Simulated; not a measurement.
# C6H15NSi: a spread of methods and bases

Aim: run C6H15NSi under a spread of inputs, and see what each costs and gives.

Computed with an electronic-structure code, Gaussian basis. Level: the settings change from run to run.

### 1 The molecule

The geometry comes from an earlier relaxation with PBE0-D4 in a triple-zeta def2 set; it is a stationary point, not always the lowest conformer.

SMILES `C=CN([SiH3])C(C)(C)C`, 23 atoms, charge 0, spin multiplicity 1.

Atoms are counted from 1 here; the program's logs count them from 0.

Bond lengths: C1–C2 1.333 Å, C1–H9 1.081 Å, C1–H10 1.083 Å, C2–N3 1.390 Å, C2–H11 1.088 Å, N3–Si4 1.740 Å, N3–C5 1.483 Å, Si4–H12 1.480 Å, Si4–H13 1.489 Å, Si4–H14 1.488 Å, C5–C6 1.527 Å, C5–C7 1.528 Å, C5–C8 1.525 Å, C6–H15 1.092 Å, C6–H16 1.093 Å, C6–H17 1.092 Å, C7–H18 1.092 Å, C7–H19 1.092 Å and more. Angles: C2–C1–H9 119.6°, C2–C1–H10 122.9°, H9–C1–H10 117.5°, C1–C2–N3 127.4°, C1–C2–H11 118.1°, N3–C2–H11 114.5°, C2–N3–Si4 120.2°, C2–N3–C5 116.4°, Si4–N3–C5 122.9°, N3–Si4–H12 107.5°, N3–Si4–H13 113.4°, N3–Si4–H14 110.9°, H12–Si4–H13 108.9°, H12–Si4–H14 108.9°, H13–Si4–H14 107.2°, N3–C5–C6 110.1°, N3–C5–C7 109.8°, N3–C5–C8 109.4° and more.

### 2 r2SCAN/def2-TZVPP

Options: charge -1, multiplicity 2, coordinates scaled by 0.92, D3(BJ) dispersion, high accuracy.

The input, in.yaml:

```yaml
crystal:
  periodic: [false, false, false]
  atoms:
    - {symbol: C, position_ang: [-0.338571, -2.101620, -1.663875]}
    - {symbol: C, position_ang: [-0.292664, -1.452664, -0.624458]}
    - {symbol: N, position_ang: [0.246846, -0.307223, -0.446843]}
    - {symbol: Si, position_ang: [1.549762, 0.107006, -1.280004]}
    - {symbol: C, position_ang: [-0.245089, 0.443354, 0.580970]}
    - {symbol: C, position_ang: [0.197920, -0.072325, 1.810809]}
    - {symbol: C, position_ang: [-1.649737, 0.457852, 0.531478]}
    - {symbol: C, position_ang: [0.197657, 1.767779, 0.445550]}
    - {symbol: H, position_ang: [-0.739093, -3.012267, -1.657702]}
    - {symbol: H, position_ang: [0.022748, -1.763608, -2.529057]}
    - {symbol: H, position_ang: [-0.704010, -1.849243, 0.197050]}
    - {symbol: H, position_ang: [2.019623, -1.015093, -1.891268]}
    - {symbol: H, position_ang: [1.305990, 1.061747, -2.231605]}
    - {symbol: H, position_ang: [2.521648, 0.600636, -0.451683]}
    - {symbol: H, position_ang: [1.201547, -0.050066, 1.859605]}
    - {symbol: H, position_ang: [-0.168359, 0.467377, 2.575958]}
    - {symbol: H, position_ang: [-0.099283, -1.023678, 1.937958]}
    - {symbol: H, position_ang: [-1.965017, 0.794273, -0.361227]}
    - {symbol: H, position_ang: [-2.009567, 1.065119, 1.246760]}
    - {symbol: H, position_ang: [-2.045305, -0.452795, 0.676667]}
    - {symbol: H, position_ang: [-0.199378, 2.330107, 1.176741]}
    - {symbol: H, position_ang: [-0.091695, 2.156331, -0.435297]}
    - {symbol: H, position_ang: [1.196352, 1.843021, 0.520135]}
basis:
  gaussian: {orbitals: def2-TZVPP}
total_charge: -1
magnetization: {spin_polarized: true, initial_magnetization: 1}
hamiltonian: {xc: {name: r2SCAN}, dispersion: d3bj}
accuracy: high
output: {forces: true}
```

Started as:

```console
$ dft run in.yaml --threads 4 --pin off --events-out ev --progress --plain --max-ram 66560MiB --backend cuda --devices 0, --max-vram 37GiB
```

What it wrote:

```text
Warning: the engine holds no damping parameters fitted to this dispersion correction and functional, so the run takes those fitted to r2scan beside the three-body term, which d3bj leaves out (hamiltonian.dispersion, under Limitations)
Functional definition: r2SCAN
  name "r2SCAN"
  cite "Furness, Kaplan, Ning, Perdew & Sun, J. Phys. Chem. Lett. 11, 8208 (2020) doi:10.1021/acs.jpclett.0c02405"
  cite "Furness, Kaplan, Ning, Perdew & Sun, J. Phys. Chem. Lett. 11, 9248 (2020) doi:10.1021/acs.jpclett.0c03077"
  parent r2scan
  parameter k0 = 0.174
  parameter k1 = 0.065
  parameter a1 = 4.9479
  exchange = r2scan_x(k0 = k0, k1 = k1, a1 = a1)
  correlation = r2scan_c
8422 factors; integrals over basis functions are off by at most 7.2e-8 eV
mean field evaluation 1: about -15798.2852 eV, gradient 7.5e1 eV
mean field evaluation 2: about -15701.0657 eV, gradient 1.4e2 eV
mean field evaluation 4: about -15822.4846 eV, gradient 2.1e1 eV
mean field evaluation 8: about -15824.7580 eV, gradient 7.9e-1 eV
mean field evaluation 16: about -15824.7634 eV, gradient 2.0e-2 eV
mean field evaluation 32: about -15824.7634 eV, gradient 9.1e-6 eV
mean field evaluation 64: about -15823.8670 eV, gradient 1.4e0 eV
mean field -15824.76342634 eV, -581.5493295080 hartree, gradient 7.4e-8 eV, S^2 0.752326; 8 other end points of the search recorded, 0 dependent functions left out
the calculation of the forces begins
reference -15824.76343040 eV, -581.5493296573 hartree; 37, 36 occupied and 432, 433 virtual orbitals, 8422 factors
Total energy: -15824.98250423 eV, -581.5573804721 hartree
Atom 0 at    -0.338571    -2.101620    -1.663875 Å, force    -0.427895    -3.104236    -4.584712 eV/Å
Atom 1 at    -0.292664    -1.452664    -0.624458 Å, force    -0.632050     0.714724     3.412066 eV/Å
Atom 2 at     0.246846    -0.307223    -0.446843 Å, force     0.071869     0.922234    -0.276080 eV/Å
Atom 3 at     1.549762     0.107006    -1.280004 Å, force     3.058777     1.093416    -1.818422 eV/Å
Atom 4 at    -0.245089     0.443354     0.580970 Å, force    -0.069367     0.220825     0.442412 eV/Å
Atom 5 at     0.197920    -0.072325     1.810809 Å, force     0.348429    -0.475066     0.949786 eV/Å
Atom 6 at    -1.649737     0.457852     0.531478 Å, force    -1.119350    -0.105585    -0.011772 eV/Å
Atom 7 at     0.197657     1.767779     0.445550 Å, force     0.546751     1.225741    -0.109294 eV/Å
Atom 8 at    -0.739093    -3.012267    -1.657702 Å, force    -1.602506    -3.735136    -0.108088 eV/Å
Atom 9 at     0.022748    -1.763608    -2.529057 Å, force     1.333269     1.183260    -3.411176 eV/Å
Atom 10 at    -0.704010    -1.849243     0.197050 Å, force    -1.639269    -1.672099     3.112226 eV/Å
Atom 11 at     2.019623    -1.015093    -1.891268 Å, force     1.047489    -2.447096    -1.243155 eV/Å
Atom 12 at     1.305990     1.061747    -2.231605 Å, force    -0.802866     2.043249    -2.064675 eV/Å
Atom 13 at     2.521648     0.600636    -0.451683 Å, force     2.116264     0.929708     1.758498 eV/Å
Atom 14 at     1.201547    -0.050066     1.859605 Å, force     3.853365     0.048104     0.299383 eV/Å
Atom 15 at    -0.168359     0.467377     2.575958 Å, force    -1.455983     2.102889     3.158406 eV/Å
Atom 16 at    -0.099283    -1.023678     1.937958 Å, force    -1.092238    -3.629348     0.644612 eV/Å
Atom 17 at    -1.965017     0.794273    -0.361227 Å, force    -1.313136     1.344643    -3.457082 eV/Å
Atom 18 at    -2.009567     1.065119     1.246760 Å, force    -1.573006     2.383683     2.850946 eV/Å
Atom 19 at    -2.045305    -0.452795     0.676667 Å, force    -1.669796    -3.354646     0.599918 eV/Å
Atom 20 at    -0.199378     2.330107     1.176741 Å, force    -1.552434     2.323447     2.917771 eV/Å
Atom 21 at    -0.091695     2.156331    -0.435297 Å, force    -1.106023     1.575826    -3.358172 eV/Å
Atom 22 at     1.196352     1.843021     0.520135 Å, force     3.679708     0.411463     0.296604 eV/Å
Dipole moment:    -0.466915    -0.325216     0.192327 e Å
```

Wall time 25 s (1 × H100 (card shared with other runs) with 4 threads of AMD EPYC 7R13, shared host); peak host memory 2.5 GiB.

Largest force 5.553 eV/Å, ⟨S²⟩ 0.752.

### 3 wPBEh/def2-SVP

Set apart from the defaults: charge +1, multiplicity 2.

The input, in.yaml:

```yaml
crystal:
  periodic: [false, false, false]
  atoms:
    - {symbol: C, position_ang: [-0.368012, -2.284369, -1.808560]}
    - {symbol: C, position_ang: [-0.318113, -1.578982, -0.678758]}
    - {symbol: N, position_ang: [0.268311, -0.333938, -0.485699]}
    - {symbol: Si, position_ang: [1.684524, 0.116311, -1.391308]}
    - {symbol: C, position_ang: [-0.266401, 0.481906, 0.631489]}
    - {symbol: C, position_ang: [0.215130, -0.078614, 1.968270]}
    - {symbol: C, position_ang: [-1.793192, 0.497665, 0.577693]}
    - {symbol: C, position_ang: [0.214844, 1.921499, 0.484293]}
    - {symbol: H, position_ang: [-0.803362, -3.274203, -1.801850]}
    - {symbol: H, position_ang: [0.024726, -1.916966, -2.748975]}
    - {symbol: H, position_ang: [-0.765228, -2.010047, 0.214184]}
    - {symbol: H, position_ang: [2.195242, -1.103362, -2.055726]}
    - {symbol: H, position_ang: [1.419554, 1.154073, -2.425658]}
    - {symbol: H, position_ang: [2.740922, 0.652865, -0.490960]}
    - {symbol: H, position_ang: [1.306029, -0.054420, 2.021310]}
    - {symbol: H, position_ang: [-0.182999, 0.508019, 2.799954]}
    - {symbol: H, position_ang: [-0.107917, -1.112693, 2.106476]}
    - {symbol: H, position_ang: [-2.135888, 0.863340, -0.392638]}
    - {symbol: H, position_ang: [-2.184312, 1.157738, 1.355174]}
    - {symbol: H, position_ang: [-2.223158, -0.492169, 0.735508]}
    - {symbol: H, position_ang: [-0.216715, 2.532725, 1.279067]}
    - {symbol: H, position_ang: [-0.099668, 2.343838, -0.473149]}
    - {symbol: H, position_ang: [1.300382, 2.003284, 0.565365]}
basis:
  gaussian: {orbitals: def2-SVP}
total_charge: 1
magnetization: {spin_polarized: true, initial_magnetization: 1}
hamiltonian: {xc: {name: wPBEh}}
output: {forces: true}
```

Started as:

```console
$ dft run in.yaml --threads 4 --pin off --events-out ev --progress --plain --max-ram 66560MiB --backend cpu
```

What it wrote:

```text
Functional definition: wPBEh
  name "wPBEh"
  cite "Heyd, Scuseria & Ernzerhof, J. Chem. Phys. 118, 8207 (2003) doi:10.1063/1.1564060"
  cite "Krukau, Vydrov, Izmaylov & Scuseria, J. Chem. Phys. 125, 224106 (2006) doi:10.1063/1.2404663"
  cite "Heyd & Scuseria, J. Chem. Phys. 120, 7274 (2004) doi:10.1063/1.1668634"
  cite "Ernzerhof & Perdew, J. Chem. Phys. 109, 3313 (1998) doi:10.1063/1.476928"
  cite "Perdew, Burke & Ernzerhof, Phys. Rev. Lett. 77, 3865 (1996) doi:10.1103/PhysRevLett.77.3865"
  parent pbe
  parameter a = 0.25
  parameter omega = 0.11/bohr
  exchange = wpbe_x - a*pbe_x_sr(omega) + a*exact_x_sr(omega)
  correlation = pbe_c
1955 factors; integrals over basis functions are off by at most 1.5e-3 eV
162 factors; integrals over basis functions are off by at most 2.6e-7 eV
mean field evaluation 1: about -15784.8295 eV, gradient 6.2e1 eV
mean field evaluation 2: about -15756.8077 eV, gradient 9.6e1 eV
mean field evaluation 4: about -15805.0453 eV, gradient 1.3e1 eV
mean field evaluation 8: about -15806.3757 eV, gradient 1.3e0 eV
mean field evaluation 16: about -15806.3921 eV, gradient 8.2e-3 eV
mean field -15806.39205984 eV, -580.8741942418 hartree, gradient 5.9e-5 eV, S^2 0.774014; 0 other end points of the search recorded, 0 dependent functions left out
the calculation of the forces begins
reference -15806.39210655 eV, -580.8741959583 hartree; 36, 35 occupied and 155, 156 virtual orbitals, 1955 factors
Total energy: -15806.39210655 eV, -580.8741959583 hartree
Atom 0 at    -0.368012    -2.284369    -1.808560 Å, force     0.397161    -0.717709    -1.566255 eV/Å
Atom 1 at    -0.318113    -1.578982    -0.678758 Å, force     0.718018     1.948956     2.138342 eV/Å
Atom 2 at     0.268311    -0.333938    -0.485699 Å, force    -2.252377    -2.034255     0.591597 eV/Å
Atom 3 at     1.684524     0.116311    -1.391308 Å, force     2.381070     0.863471    -1.666075 eV/Å
Atom 4 at    -0.266401     0.481906     0.631489 Å, force    -0.283049     0.809343     0.578194 eV/Å
Atom 5 at     0.215130    -0.078614     1.968270 Å, force     0.248850    -0.345368    -0.172301 eV/Å
Atom 6 at    -1.793192     0.497665     0.577693 Å, force     0.019383    -0.280847    -0.234156 eV/Å
Atom 7 at     0.214844     1.921499     0.484293 Å, force     0.140227    -0.203140    -0.227920 eV/Å
Atom 8 at    -0.803362    -3.274203    -1.801850 Å, force    -0.252060    -0.332316    -0.016186 eV/Å
Atom 9 at     0.024726    -1.916966    -2.748975 Å, force     0.071796     0.104714    -0.367581 eV/Å
Atom 10 at    -0.765228    -2.010047     0.214184 Å, force    -0.373631     0.101859     0.204161 eV/Å
Atom 11 at     2.195242    -1.103362    -2.055726 Å, force    -0.139977    -0.142056     0.067496 eV/Å
Atom 12 at     1.419554     1.154073    -2.425658 Å, force    -0.321662     0.013045     0.113843 eV/Å
Atom 13 at     2.740922     0.652865    -0.490960 Å, force    -0.196323    -0.133318     0.238101 eV/Å
Atom 14 at     1.306029    -0.054420     2.021310 Å, force     0.283342     0.011031     0.099182 eV/Å
Atom 15 at    -0.182999     0.508019     2.799954 Å, force    -0.118007     0.190400     0.043586 eV/Å
Atom 16 at    -0.107917    -1.112693     2.106476 Å, force    -0.099171    -0.270657     0.109399 eV/Å
Atom 17 at    -2.135888     0.863340    -0.392638 Å, force    -0.139612     0.149704    -0.221357 eV/Å
Atom 18 at    -2.184312     1.157738     1.355174 Å, force    -0.006100     0.127792     0.144867 eV/Å
Atom 19 at    -2.223158    -0.492169     0.735508 Å, force    -0.170279    -0.242819     0.109178 eV/Å
Atom 20 at    -0.216715     2.532725     1.279067 Å, force    -0.089435     0.096721     0.161574 eV/Å
Atom 21 at    -0.099668     2.343838    -0.473149 Å, force    -0.104076     0.183760    -0.212482 eV/Å
Atom 22 at     1.300382     2.003284     0.565365 Å, force     0.285911     0.101692     0.084792 eV/Å
Dipole moment:    -0.129918    -0.441214    -0.209611 e Å
```

Wall time 8 s (4 threads of AMD EPYC 7R13, shared host).

Largest force 3.092 eV/Å, ⟨S²⟩ 0.774.

### 4 CCSD(T)/cc-pVTZ-DK

Options: high accuracy.

in.yaml, as its differences from that of step 3:

```diff
@@ -27,6 +27,5 @@
 basis:
-  gaussian: {orbitals: def2-SVP}
-total_charge: 1
-magnetization: {spin_polarized: true, initial_magnetization: 1}
-hamiltonian: {xc: {name: wPBEh}}
-output: {forces: true}
+  gaussian: {orbitals: cc-pVTZ-DK}
+hamiltonian: {xc: {name: HF}}
+correlation: {method: ccsd_t}
+accuracy: high
```

Started as:

```console
$ dft run in.yaml --threads 4 --pin off --events-out ev --progress --plain --max-ram 66560MiB --backend cuda --devices 0, --max-vram 37GiB
```

What it wrote:

```text
Functional definition: HF
  name "HF"
  cite "Fock, Z. Phys. 61, 126 (1930) doi:10.1007/BF01340294"
  parent pbe
  exchange = exact_x
  correlation = 0
8458 factors; integrals over basis functions are off by at most 2.4e-8 eV
mean field evaluation 1: about -15779.3764 eV, gradient 4.7e1 eV
mean field evaluation 2: about -15779.8909 eV, gradient 4.7e1 eV
mean field evaluation 4: about -15786.2336 eV, gradient 5.6e0 eV
mean field evaluation 8: about -15786.3345 eV, gradient 4.0e-1 eV
mean field evaluation 16: about -15786.3352 eV, gradient 9.0e-9 eV
mean field -15786.33517765 eV, -580.1371174163 hartree, gradient 2.6e-8 eV, S^2 0.000000; 0 other end points of the search recorded, 0 dependent functions left out
12 core orbitals not correlated: weight in the atoms' cores, before any rotation towards them, 1.000 or more for the frozen orbitals, at most 0.000 for the correlated occupied ones
reference -15786.33517765 eV, -580.1371174163 hartree; 24, 24 occupied and 418, 418 virtual orbitals, 8458 factors
second order -37.56276308 eV of doubles, -0.00000000 eV of singles
cycle   1  -38.54191859 eV  change   -9.8e-1 eV  update   1.3e-1
cycle   2  -39.53080942 eV  change   -9.9e-1 eV  update   3.8e-2
cycle   3  -39.71699051 eV  change   -1.9e-1 eV  update   1.8e-2
cycle   4  -39.70615116 eV  change    1.1e-2 eV  update   4.6e-3
cycle   5  -39.70548671 eV  change    6.6e-4 eV  update   2.1e-3
cycle   6  -39.70621445 eV  change   -7.3e-4 eV  update   6.0e-4
cycle   7  -39.70586499 eV  change    3.5e-4 eV  update   2.3e-4
cycle   8  -39.70582680 eV  change    3.8e-5 eV  update   7.3e-5
cycle   9  -39.70584522 eV  change   -1.8e-5 eV  update   2.8e-5
cycle  10  -39.70582969 eV  change    1.6e-5 eV  update   9.7e-6
cycle  11  -39.70582918 eV  change    5.1e-7 eV  update   4.3e-6
cycle  12  -39.70583178 eV  change   -2.6e-6 eV  update   1.9e-6
cycle  13  -39.70583382 eV  change   -2.0e-6 eV  update   8.2e-7
cycle  14  -39.70583466 eV  change   -8.3e-7 eV  update   3.4e-7
cycle  15  -39.70583462 eV  change    3.3e-8 eV  update   1.1e-7
cycle  16  -39.70582201 eV  change    1.3e-5 eV  update   3.1e-7
cycle  17  -39.70582178 eV  change    2.4e-7 eV  update   8.1e-8
cycle  18  -39.70582135 eV  change    4.2e-7 eV  update   3.7e-8
cycle  19  -39.70582121 eV  change    1.4e-7 eV  update   1.2e-8
cycle  20  -39.70582123 eV  change   -1.7e-8 eV  update   4.3e-9
cycle  21  -39.70582124 eV  change   -9.6e-9 eV  update   1.7e-9
cycle  22  -39.70582124 eV  change   6.9e-10 eV  update  6.3e-10
perturbative correction -1.69567480 eV, -0.0623148995 hartree
Total energy: -15827.73667369 eV, -581.6585943329 hartree
Relativity: scalar
```

It took 2.8 min on 1 × H100 (card shared with other runs) with 4 threads of AMD EPYC 7R13, shared host; peak host memory 6 GiB.

T1 0.011.

### 5 wB97X/6-31++G**

in.yaml, as its differences from that of step 4:

```diff
@@ -27,5 +27,3 @@
 basis:
-  gaussian: {orbitals: cc-pVTZ-DK}
-hamiltonian: {xc: {name: HF}}
-correlation: {method: ccsd_t}
-accuracy: high
+  gaussian: {orbitals: "6-31++G**"}
+hamiltonian: {xc: {name: wB97X}}
```

Started as:

```console
$ dft run in.yaml --threads 4 --pin off --events-out ev --progress --plain --max-ram 66560MiB --backend cpu
```

What it wrote:

```text
Functional definition: wB97X
  name "wB97X"
  cite "Chai & Head-Gordon, J. Chem. Phys. 128, 084106 (2008) doi:10.1063/1.2834918"
  cite "Becke, J. Chem. Phys. 107, 8554 (1997) doi:10.1063/1.475007"
  parameter omega = 0.3/bohr
  parameter cx = 0.157706
  parameter cx1 = 0.726479
  parameter cx2 = 1.04760
  parameter cx3 = -5.70635
  parameter cx4 = 13.2794
  parameter css1 = -4.33879
  parameter css2 = 18.2308
  parameter css3 = -31.7430
  parameter css4 = 17.2901
  parameter cos1 = 2.37031
  parameter cos2 = -11.3995
  parameter cos3 = 6.58405
  parameter cos4 = -3.78132
  # The coefficients of nought are those of the uniform gas.
  exchange = spin_sum(e_x_unif_sr(omega)*poly(b97_u_x, 1 - cx, cx1, cx2, cx3, cx4)) + cx*exact_x_sr(omega)
      + exact_x_lr(omega)
  correlation = spin_sum(e_c_pw_same_spin*poly(b97_u_same, 1, css1, css2, css3, css4))
      + integral(e_c_pw_opposite_spin*poly(b97_u_opposite, 1, cos1, cos2, cos3, cos4))
2527 factors; their error is unknown
639 factors; integrals over basis functions are off by at most 1.5e-5 eV
mean field evaluation 1: about -15821.8659 eV, gradient 6.6e1 eV
mean field evaluation 2: about -15826.2997 eV, gradient 5.2e1 eV
mean field evaluation 4: about -15832.3776 eV, gradient 3.2e0 eV
mean field evaluation 8: about -15832.4028 eV, gradient 1.8e-1 eV
mean field evaluation 16: about -15832.3261 eV, gradient 4.8e-4 eV
mean field -15832.32606991 eV, -581.8272515333 hartree, gradient 3.5e-5 eV, S^2 0.000000; 0 other end points of the search recorded, 0 dependent functions left out
reference -15832.32596966 eV, -581.8272478491 hartree; 36, 36 occupied and 210, 210 virtual orbitals, 2527 factors
Total energy: -15832.32596966 eV, -581.8272478491 hartree
```

Run time: 12 s. Hardware: 4 threads of AMD EPYC 7R13, shared host.

### 6 rPW86-PBE/STO-3G

Set apart from the defaults: the search for lower states set to full.

in.yaml, as its differences from that of step 5:

```diff
@@ -27,3 +27,4 @@
 basis:
-  gaussian: {orbitals: "6-31++G**"}
-hamiltonian: {xc: {name: wB97X}}
+  gaussian: {orbitals: STO-3G}
+hamiltonian: {xc: {name: rPW86-PBE}}
+scf: {lower_state_search: full}
```

Same command.

What it wrote:

```text
Functional definition: rPW86-PBE
  name "rPW86-PBE"
  cite "Murray, Lee & Langreth, J. Chem. Theory Comput. 5, 2754 (2009) doi:10.1021/ct900365q"
  cite "Perdew, Burke & Ernzerhof, Phys. Rev. Lett. 77, 3865 (1996) doi:10.1103/PhysRevLett.77.3865"
  parent pbe
  exchange = rpw86_x
  correlation = pbe_c
807 factors; integrals over basis functions are off by at most 5.8e-5 eV
mean field evaluation 1: about -15669.3118 eV, gradient 2.5e1 eV
mean field evaluation 2: about -15669.0772 eV, gradient 2.5e1 eV
mean field evaluation 4: about -15670.4745 eV, gradient 1.3e1 eV
mean field evaluation 8: about -15670.9831 eV, gradient 1.5e-1 eV
mean field -15670.98315694 eV, -575.8980088437 hartree, gradient 1.6e-5 eV, S^2 0.000000; 0 other end points of the search recorded, 0 dependent functions left out
reference -15670.98325936 eV, -575.8980126076 hartree; 36, 36 occupied and 23, 23 virtual orbitals, 807 factors
Total energy: -15670.98325936 eV, -575.8980126076 hartree
```

Run time: 2.2 s. Hardware: 4 threads of AMD EPYC 7R13, shared host.

### 7 B3LYP5/cc-pVTZ

Options: relativity set to none.

in.yaml, as its differences from that of step 6:

```diff
@@ -27,4 +27,3 @@
 basis:
-  gaussian: {orbitals: STO-3G}
-hamiltonian: {xc: {name: rPW86-PBE}}
-scf: {lower_state_search: full}
+  gaussian: {orbitals: cc-pVTZ}
+hamiltonian: {xc: {name: B3LYP5}, pseudopotentials: {relativity: none}}
```

Started as:

```console
$ dft run in.yaml --threads 4 --pin off --events-out ev --progress --plain --max-ram 66560MiB --backend cuda --devices 0, --max-vram 37GiB
```

What it wrote:

```text
Functional definition: B3LYP5
  name "B3LYP5"
  cite "Stephens, Devlin, Chabalowski & Frisch, J. Phys. Chem. 98, 11623 (1994) doi:10.1021/j100096a001"
  cite "Becke, Phys. Rev. A 38, 3098 (1988) doi:10.1103/PhysRevA.38.3098"
  cite "Lee, Yang & Parr, Phys. Rev. B 37, 785 (1988) doi:10.1103/PhysRevB.37.785"
  cite "Vosko, Wilk & Nusair, Can. J. Phys. 58, 1200 (1980) doi:10.1139/p80-159"
  parameter a0 = 0.2
  parameter ax = 0.72
  parameter ac = 0.81
  exchange = (1 - a0 - ax)*slater_x + ax*b88_x + a0*exact_x
  correlation = (1 - ac)*vwn5_c + ac*lyp_c
2343 factors; their error is unknown
mean field evaluation 1: about -15813.0364 eV, gradient 8.9e1 eV
mean field evaluation 2: about -15798.1389 eV, gradient 1.1e2 eV
mean field evaluation 4: about -15830.7211 eV, gradient 1.0e1 eV
mean field evaluation 8: about -15830.9558 eV, gradient 3.0e-1 eV
mean field evaluation 16: about -15830.9509 eV, gradient 5.0e-4 eV
mean field -15830.95093504 eV, -581.7767162588 hartree, gradient 6.1e-5 eV, S^2 0.000000; 0 other end points of the search recorded, 0 dependent functions left out
reference -15830.95128635 eV, -581.7767291692 hartree; 36, 36 occupied and 418, 418 virtual orbitals, 2343 factors
Total energy: -15830.95128635 eV, -581.7767291692 hartree
```

It took 6 s on 1 × H100 (card shared with other runs) with 4 threads of AMD EPYC 7R13, shared host.

(Part 1 of 2 ends here.)
